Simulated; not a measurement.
# TaRu: a response run at many settings

The task, for TaRu: vary one setting at a time.

Method: DFT LDA, scalar-relativistic, plane waves, PAW.

3 further runs of the same task are left out: 3 set aside as unsound or not needed.

## (1) The system as given

It takes space group Pm-3m (No. 221, cubic). The conventional cell has a = 3.121 Å, b = 3.121 Å, c = 3.121 Å, α = 90.00°, β = 90.00°, γ = 90.00°. Around Ta (site symmetry m-3m) lie 8 Ru at 2.70 Å. Ru (site symmetry m-3m) is surrounded by 8 Ta at 2.70 Å.

Coordinates:

```cif
data_structure
_symmetry_space_group_name_H-M 'Pm-3m'
_symmetry_Int_Tables_number 221
_cell_length_a 3.1205
_cell_length_b 3.1205
_cell_length_c 3.1205
_cell_angle_alpha 90.000
_cell_angle_beta 90.000
_cell_angle_gamma 90.000
_cell_volume 30.39
loop_
_atom_site_label
_atom_site_type_symbol
_atom_site_symmetry_multiplicity
_atom_site_Wyckoff_symbol
_atom_site_fract_x
_atom_site_fract_y
_atom_site_fract_z
_atom_site_occupancy
Ta1 Ta 1 b 0.50000 0.50000 0.50000 1
Ru1 Ru 1 a 0.00000 0.00000 0.00000 1
```

It is the result of an earlier relaxation at this level (volume 15.19 Å³/atom; gap on the mesh: none (metal)).

## (2) The reference run: elastic constants

The input, input.yaml:

```yaml
crystal:
  lattice:
    - [3.1205143655, 0.0, 0.0]
    - [0.0, 3.1205143655, 0.0]
    - [0.0, 0.0, 3.1205143655]
  atoms:
    - { symbol: Ta, position: [0.5, 0.5, 0.5] }
    - { symbol: Ru, position: [0.0, 0.0, 0.0] }
basis:
  ecutwfc: 420
kpoints:
  mp_grid: { grid: [14, 14, 14] }
hamiltonian:
  xc: lda
scf:
  occupations: { method: fermi_dirac, width: 0.15 }
output:
  forces: true
  stress: true
  eigenvalues: true
elastic:
  mode: relaxed_ion
  stencil: two_point
```

Run with:

```console
dft run input.yaml --threads 1 --pin off --max-ram 3072MiB --backend cpu --events-out ev --progress --plain --runs-dir out
```

Log, cut to the lines that bear on the results:

```text
Warning: RAYON_NUM_THREADS=1 ignored (pool sized by the plan → 1); use --threads N
band count auto-derived: 21 (N_el = 29.0; filled up to band 15; 19 by the electrons, moments and atoms)
[...]
Pseudopotentials: kind: paw
Pseudopotential: Ta, paw, valence charge 13, recommended cutoff 420 eV (normal), Ta.paw
Pseudopotential: Ru, paw, valence charge 16, recommended cutoff 420 eV (normal), Ru.paw
Functional definition: SPW92
[...]
Crystal: 2 atoms, lattice volume = 30.386 Å³
Basis set: ecut = 420 eV, 619 PW (Γ)
Bands: 21, of which v1, the nominal top of the filled ones, is band 15 counted from 1 (14 counted from 0)
Symmetry: 48 space group operations
Space group: Pm-3m (ITA 221), of the structure as read, at distance tolerance 3.1e-5 Å
k-points: 120 of 2744
[...]
SCF iter   1: F=—  HF=-15441.504658 eV  |F-HF|=—  |Δ(HF+E_count)|=         —  Δρ=1.50e-2  dr2=1.10e-1  ethr=1.77e-3  ⟨swp⟩=5.0  Hψ=11855  notcnv=0  defer=1
[...]
the search or the solves at the SCF's close seem to have found levels that the self-consistency loop had missed (the run counts 1). By its estimate they hold under 1e-12 electrons; where the run keeps them, the occupations were computed again with them
[...]
SCF iter   5: F=-15441.492727 eV  HF=-15441.492727 eV  |F-HF|=5.46e-12  |Δ(HF+E_count)|=  3.64e-12  Δρ=1.01e-8  dr2=1.37e-14  ethr=1.00e-12  ⟨swp⟩=4.0  Hψ=30543  notcnv=0
[...]
SCF converged after 9 iterations
Free energy (F): -15441.492758 eV
[...]
       320.149    209.595    320.149     -0.000     -0.000     -0.000
       320.149    320.149    209.595     -0.000     -0.000     -0.000
        -0.000     -0.000     -0.000     89.294      0.000      0.000
        -0.000     -0.000      0.000      0.000     89.294      0.000
        -0.000      0.000      0.000      0.000     -0.000     89.294
  reference stress σ⁰ (GPa):      0.004      0.004      0.004     -0.000     -0.000     -0.000
  C* (energy form; C + prestress term) asymmetry max|C*_kj − C*_jk| = 5.684e-14 GPa — a small one proves nothing (zero by symmetry where the batch's group is 432, −43m or m−3m); a large one is finite-difference/SCF noise where every solve meets its electron count
  moduli (Voigt/Reuss/Hill, GPa): K = 283.30/283.30/283.30   G = 31.47/-1934.63/-951.58   E = 23859.34   ν = -13.537
  mechanically stable: NO (min eigenvalue of sym C = -110.55 GPa)
  strain η (Voigt 11):  stress-route row diagonal C_11 = 209.60 GPa, energy-path curvature d²(F+E_count+ΔE)/dδ²/Ω₀ = 209.59 GPa
         δ    σ_11 (GPa)             F (eV)   n_scf  n_hpsi   n_pw
    -2.000e-3      -0.4205      -15441.4926814       8  102631    624   relax 0 steps, max|allowed force component| 1.10e-28 eV/Å
     2.000e-3       0.4179      -15441.4926811       5   75442    624   relax 0 steps, max|allowed force component| 6.11e-30 eV/Å
  strain η (Voigt 23):  stress-route row diagonal C_44 = 89.29 GPa, energy-path curvature d²(F+E_count+ΔE)/dδ²/Ω₀ = 89.28 GPa
         δ    σ_23 (GPa)             F (eV)   n_scf  n_hpsi   n_pw
    -2.000e-3      -0.1786      -15441.4927274       6  138700    624   relax 0 steps, max|allowed force component| 1.30e-28 eV/Å
     2.000e-3       0.1786      -15441.4927274       5  119045    624   relax 0 steps, max|allowed force component| 7.69e-30 eV/Å
```

Wall time 42 s (1 thread of Intel Xeon Platinum 8259CL at 2.50GHz (Skylake/Cascade Lake), shared host); peak memory 0.6 GiB.

## (3) Changed: cutoff 150 eV

input.yaml, as its differences from that of step 2:

```diff
@@ -9,3 +9,3 @@
 basis:
-  ecutwfc: 420
+  ecutwfc: 150
 kpoints:
@@ -16,2 +16,3 @@
   occupations: { method: fermi_dirac, width: 0.15 }
+  max_iter: 50
 output:
```

Run with:

```console
dft run input.yaml --threads 1 --pin off --max-ram 3072MiB --backend cpu --events-out ev --progress --plain --runs-dir out
```

Log, cut to the lines that bear on the results:

```text
Warning: basis.ecutwfc = 150 eV is below the records' recommended 420 eV, and the density's cutoff is lower with it unless basis.ecutrho_ratio is high enough to keep the records' density cutoff: compare with a run at a higher cutoff
Warning: RAYON_NUM_THREADS=1 ignored (pool sized by the plan → 1); use --threads N
band count auto-derived: 21 (N_el = 29.0; filled up to band 15; 19 by the electrons, moments and atoms)
[...]
[... 4 set-up lines as earlier in the session ...]
[...]
Crystal: 2 atoms, lattice volume = 30.386 Å³
Basis set: ecut = 150 eV, 123 PW (Γ)
Bands: 21, of which v1, the nominal top of the filled ones, is band 15 counted from 1 (14 counted from 0)
[... 2 set-up lines as earlier in the session ...]
k-points: 120 of 2744
[...]
  moduli (Voigt/Reuss/Hill, GPa): K = -43.32/-43.32/-43.32   G = 114.44/-418.19/-151.87   E = -210.09   ν = -0.308
  mechanically stable: NO (min eigenvalue of sym C = -165.60 GPa)
  strain η (Voigt 11):  stress-route row diagonal C_11 = -153.72 GPa, energy-path curvature d²(F+E_count+ΔE)/dδ²/Ω₀ = -8632.65 GPa
         δ    σ_11 (GPa)             F (eV)   n_scf  n_hpsi   n_pw
    -2.000e-3      62.4568      -15388.4170955       8   87300    136   relax 0 steps, max|allowed force component| 1.14e-28 eV/Å
     2.000e-3      61.8419      -15388.2579564       8   85245    136   relax 0 steps, max|allowed force component| 4.54e-30 eV/Å
  strain η (Voigt 23):  stress-route row diagonal C_44 = 245.93 GPa, energy-path curvature d²(F+E_count+ΔE)/dδ²/Ω₀ = -5222.87 GPa
         δ    σ_23 (GPa)             F (eV)   n_scf  n_hpsi   n_pw
    -2.000e-3      -0.4919      -15388.3551909       8  132759    136   relax 0 steps, max|allowed force component| 1.30e-28 eV/Å
     2.000e-3       0.4919      -15388.3551909       8  132808    136   relax 0 steps, max|allowed force component| 1.97e-30 eV/Å
```

It took 19 s on 1 thread of Intel Xeon Platinum 8259CL at 2.50GHz (Skylake/Cascade Lake), shared host; peak memory 0.45 GiB.


## (4) Trial: strain amplitude 0.001

input.yaml, as its differences from that of step 3:

```diff
@@ -9,3 +9,3 @@
 basis:
-  ecutwfc: 150
+  ecutwfc: 420
 kpoints:
@@ -16,3 +16,2 @@
   occupations: { method: fermi_dirac, width: 0.15 }
-  max_iter: 50
 output:
@@ -24 +23,2 @@
   stencil: two_point
+  amplitude: 0.001
```

Run with:

```console
dft run input.yaml --threads 1 --pin off --max-ram 3072MiB --backend cpu --events-out ev --progress --plain --runs-dir out
```

Log, cut to the lines that bear on the results:

```text
[...]
SCF converged after 9 iterations
Free energy (F): -15441.492758 eV
[...]
E sigma→0 (E₀):  -15441.404089 eV
Entropy (-TS):   -0.177339 eV (-88.669 meV/atom)
Fermi energy:    22.303534 eV
[...]
--- Forces (eV/Å), atoms counted from 1 ---
  atom   1  Ta     0.00000000    -0.00000000     0.00000000
  atom   2  Ru    -0.00000000     0.00000000     0.00000000
[...]
--- Stress (GPa, compression-positive) ---
       -0.003522       0.000000       0.000000
        0.000000      -0.003522       0.000000
        0.000000       0.000000      -0.003522
  P = ⅓ Tr σ = -0.0035 GPa (-0.035 kbar)
--- Band table (eV; the first three rows and the last of 120) ---
[... band rows left out ...]
[...]
--- Elastic constants: 2 strain directions × 2 members + reference (group order 48) ---
  dense FFT box of the reference and of every strained cell: 24×24×24
[...]
  moduli (Voigt/Reuss/Hill, GPa): K = 283.31/283.31/283.31   G = 31.45/-1955.87/-962.21   E = 21850.32   ν = -12.354
  mechanically stable: NO (min eigenvalue of sym C = -110.64 GPa)
  strain η (Voigt 11):  stress-route row diagonal C_11 = 209.55 GPa, energy-path curvature d²(F+E_count+ΔE)/dδ²/Ω₀ = 209.49 GPa
         δ    σ_11 (GPa)             F (eV)   n_scf  n_hpsi   n_pw
    -1.000e-3      -0.2072      -15441.4927403       8  102477    624   relax 0 steps, max|allowed force component| 1.26e-29 eV/Å
     1.000e-3       0.2119      -15441.4927405       4   74299    624   relax 0 steps, max|allowed force component| 1.11e-28 eV/Å
  strain η (Voigt 23):  stress-route row diagonal C_44 = 89.29 GPa, energy-path curvature d²(F+E_count+ΔE)/dδ²/Ω₀ = 89.29 GPa
         δ    σ_23 (GPa)             F (eV)   n_scf  n_hpsi   n_pw
    -1.000e-3      -0.0893      -15441.4927516       6  138147    624   relax 0 steps, max|allowed force component| 1.50e-29 eV/Å
     1.000e-3       0.0893      -15441.4927516       4  105916    624   relax 0 steps, max|allowed force component| 2.29e-29 eV/Å
```

Wall time 42 s (1 thread of Intel Xeon Platinum 8259CL at 2.50GHz (Skylake/Cascade Lake), shared host); peak memory 0.6 GiB.

## (5) Changed: k mesh shifted by half a step

input.yaml, as its differences from that of step 4:

```diff
@@ -11,3 +11,3 @@
 kpoints:
-  mp_grid: { grid: [14, 14, 14] }
+  mp_grid: { grid: [14, 14, 14], shift: [0.5, 0.5, 0.5] }
 hamiltonian:
@@ -23,2 +23 @@
   stencil: two_point
-  amplitude: 0.001
```

Run with:

```console
dft run input.yaml --threads 1 --pin off --max-ram 3072MiB --backend cpu --events-out ev --progress --plain --runs-dir out
```

Log, cut to the lines that bear on the results:

```text
Warning: RAYON_NUM_THREADS=1 ignored (pool sized by the plan → 1); use --threads N
band count auto-derived: 21 (N_el = 29.0; filled up to band 15; 19 by the electrons, moments and atoms)
[...]
[... 4 set-up lines as earlier in the session ...]
[...]
Crystal: 2 atoms, lattice volume = 30.386 Å³
Basis set: ecut = 420 eV, 619 PW (Γ)
Bands: 21, of which v1, the nominal top of the filled ones, is band 15 counted from 1 (14 counted from 0)
[... 2 set-up lines as earlier in the session ...]
k-points: 84 of 2744
[...]
SCF iter   1: F=—  HF=-15441.504847 eV  |F-HF|=—  |Δ(HF+E_count)|=         —  Δρ=1.51e-2  dr2=1.10e-1  ethr=1.77e-3  ⟨swp⟩=5.0  Hψ=8225  notcnv=0
[...]
  moduli (Voigt/Reuss/Hill, GPa): K = 283.49/283.49/283.49   G = 32.22/-1251.12/-609.45   E = -6451.63   ν = 4.293
  mechanically stable: NO (min eigenvalue of sym C = -106.18 GPa)
  strain η (Voigt 11):  stress-route row diagonal C_11 = 212.70 GPa, energy-path curvature d²(F+E_count+ΔE)/dδ²/Ω₀ = 212.68 GPa
         δ    σ_11 (GPa)             F (eV)   n_scf  n_hpsi   n_pw
    -2.000e-3      -0.4474      -15441.4928710       8   69870    607   relax 0 steps, max|allowed force component| 1.21e-28 eV/Å
     2.000e-3       0.4034      -15441.4928831       5   53658    611   relax 0 steps, max|allowed force component| 5.32e-30 eV/Å
  strain η (Voigt 23):  stress-route row diagonal C_44 = 89.09 GPa, energy-path curvature d²(F+E_count+ΔE)/dδ²/Ω₀ = 89.09 GPa
         δ    σ_23 (GPa)             F (eV)   n_scf  n_hpsi   n_pw
    -2.000e-3      -0.1782      -15441.4929244       6  119129    611   relax 0 steps, max|allowed force component| 1.33e-28 eV/Å
     2.000e-3       0.1782      -15441.4929244       5  102797    611   relax 0 steps, max|allowed force component| 8.28e-30 eV/Å
```

Wall time 34 s (1 thread of Intel Xeon Platinum 8259CL at 2.50GHz (Skylake/Cascade Lake), shared host); peak memory 0.57 GiB.

## (6) Trial: SCF threshold 0.01 eV

input.yaml, as its differences from that of step 5:

```diff
@@ -11,3 +11,3 @@
 kpoints:
-  mp_grid: { grid: [14, 14, 14], shift: [0.5, 0.5, 0.5] }
+  mp_grid: { grid: [14, 14, 14] }
 hamiltonian:
@@ -16,2 +16,4 @@
   occupations: { method: fermi_dirac, width: 0.15 }
+  max_iter: 60
+  convergence: { dr2_threshold: 0.01 }
 output:
```

Run with:

```console
dft run input.yaml --threads 1 --pin off --max-ram 3072MiB --backend cpu --events-out ev --progress --plain --runs-dir out
```

Log, cut to the lines that bear on the results:

```text
Warning: elastic: scf.convergence.dr2_threshold = 1e-2 eV (typed) is looser than the 1e-10 eV advised at elastic.amplitude = 2e-3. Elastic constants divide stress differences by the amplitude, so a small SCF error in a stress becomes a large one in a constant, unseen in the output: at [...]
Warning: scf.convergence.dr2_threshold = 1e-2 eV is looser than this run's default, which is 1e-7 eV or tighter. The error in the forces grows as the threshold's square root, so leave the key out unless less accurate forces are enough
Warning: RAYON_NUM_THREADS=1 ignored (pool sized by the plan → 1); use --threads N
band count auto-derived: 21 (N_el = 29.0; filled up to band 15; 19 by the electrons, moments and atoms)
[...]
[... 4 set-up lines as earlier in the session ...]
[...]
Crystal: 2 atoms, lattice volume = 30.386 Å³
Basis set: ecut = 420 eV, 619 PW (Γ)
Bands: 21, of which v1, the nominal top of the filled ones, is band 15 counted from 1 (14 counted from 0)
[...]
  C* (energy form; C + prestress term) asymmetry max|C*_kj − C*_jk| = 1.137e-13 GPa — a small one proves nothing (zero by symmetry where the batch's group is 432, −43m or m−3m); a large one is finite-difference/SCF noise where every solve meets its electron count
  moduli (Voigt/Reuss/Hill, GPa): K = 282.40/282.40/282.40   G = 30.49/-2923.02/-1446.26   E = 6135.76   ν = -3.121
  mechanically stable: NO (min eigenvalue of sym C = -111.86 GPa)
  strain η (Voigt 11):  stress-route row diagonal C_11 = 207.82 GPa, energy-path curvature d²(F+E_count+ΔE)/dδ²/Ω₀ = 211.33 GPa
         δ    σ_11 (GPa)             F (eV)   n_scf  n_hpsi   n_pw
    -2.000e-3      -0.4148      -15441.4926802       3   82884    624   relax 0 steps, max|allowed force component| 1.11e-28 eV/Å
     2.000e-3       0.4165      -15441.4926810       2   52091    624   relax 0 steps, max|allowed force component| 1.58e-30 eV/Å
  strain η (Voigt 23):  stress-route row diagonal C_44 = 88.11 GPa, energy-path curvature d²(F+E_count+ΔE)/dδ²/Ω₀ = 89.36 GPa
         δ    σ_23 (GPa)             F (eV)   n_scf  n_hpsi   n_pw
    -2.000e-3      -0.1751      -15441.4927273       2   91889    624   relax 0 steps, max|allowed force component| 8.99e-29 eV/Å
     2.000e-3       0.1773      -15441.4927274       2   78123    624   relax 0 steps, max|allowed force component| 2.29e-29 eV/Å
```

Wall time 33 s (1 thread of Intel Xeon Platinum 8259CL at 2.50GHz (Skylake/Cascade Lake), shared host); peak memory 0.6 GiB.

[end of part 1 of 2]
